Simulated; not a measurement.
A first try at a test of the smearing width of Tl₃Zn, space group Pm-3m, using the DFT code, driven from Python.

`run_smear.py`:
```python
"""How the energy of Tl3Zn depends on the smearing."""

import dft as az

XC = "r2scan"

xtal = (
    az.Lattice.cubic(4.80099)
    .space_group(221)
    .atom("Zn", [0.0, 0.0, 0.0])
    .atom("Tl", [0.5, 0.0, 0.5])
)

setup = xtal.calculation()
setup = setup.basis(39 * az.Ry)
setup = setup.kpoints(5)
setup = setup.functional(XC)
setup = setup.stress()

rows = []
for value in [0.5, 0.3, 0.2, 0.1]:
    r = setup.occupations("methfessel_paxton", width=value).run().report
    rows.append((value, r["energy_ev"] / len(r["lattice"]["sites"]), r["n_iterations"], sum(r["stress_gpa"][i][i] for i in range(3)) / 3, r["n_kpoints"]))

print("  width (eV)   F/atom (eV)    iterations       P (GPa)      k-points")
for row in rows:
    print(f"{str(row[0]):>12s}  {row[1]:12.5f}  {row[2]:12d}  {row[3]:12.3f}  {row[4]:12d}")

# differences from the last row
for row in rows[:-1]:
    shift = 1000 * (row[1] - rows[-1][1])
    print(f"{row[0]}: {shift:+.2f} meV/atom" + ("  (within 5 meV)" if abs(shift) < 5 else ""))
```

`python run_smear.py` gives:
```text
Traceback (most recent call last):
  File "run_smear.py", line 23, in <module>
    rows.append((value, r["energy_ev"] / len(r["lattice"]["sites"]), r["n_iterations"], sum(r["stress_gpa"][i][i] for i in range(3)) / 3, r["n_kpoints"]))
                        ~^^^^^^^^^^^^^
KeyError: 'energy_ev'
```

Why does it end like this?

The fault: the report has no such key (the free energy stands under free_energy_ev). The correction:

```diff
--- before
+++ after
@@ -22,3 +22,3 @@
     r = setup.occupations("methfessel_paxton", width=value).run().report
-    rows.append((value, r["energy_ev"] / len(r["lattice"]["sites"]), r["n_iterations"], sum(r["stress_gpa"][i][i] for i in range(3)) / 3, r["n_kpoints"]))
+    rows.append((value, r["free_energy_ev"] / len(r["lattice"]["sites"]), r["n_iterations"], sum(r["stress_gpa"][i][i] for i in range(3)) / 3, r["n_kpoints"]))
```

After the fix:

`python run_smear.py` gives:
```text
  width (eV)   F/atom (eV)    iterations       P (GPa)      k-points
         0.5   -9425.18281             7        -1.123            10
         0.3   -9425.18458             8        -1.064            10
         0.2   -9425.18621             8        -1.017            10
         0.1   -9425.18642             8        -0.973            10
0.5: +3.61 meV/atom  (within 5 meV)
0.3: +1.84 meV/atom  (within 5 meV)
0.2: +0.21 meV/atom  (within 5 meV)
```

Reading the output:
- For a metal this k-point mesh is coarse: on a finer one energies can move by several to tens of meV an atom and pressures by half a GPa or more, differences at one mesh by less.
- The narrowest width needs the finest mesh, so the last row is no converged reference.
- Pressure is positive in compression.
- Spin-orbit coupling, which matters for elements this heavy, is left out.
- The structure comes from a database of computed cells and needn't be a stable or known phase.
- The whole script took 24 s on 1 thread of Arm Neoverse V2 (shared host), peak memory 0.71 GiB.
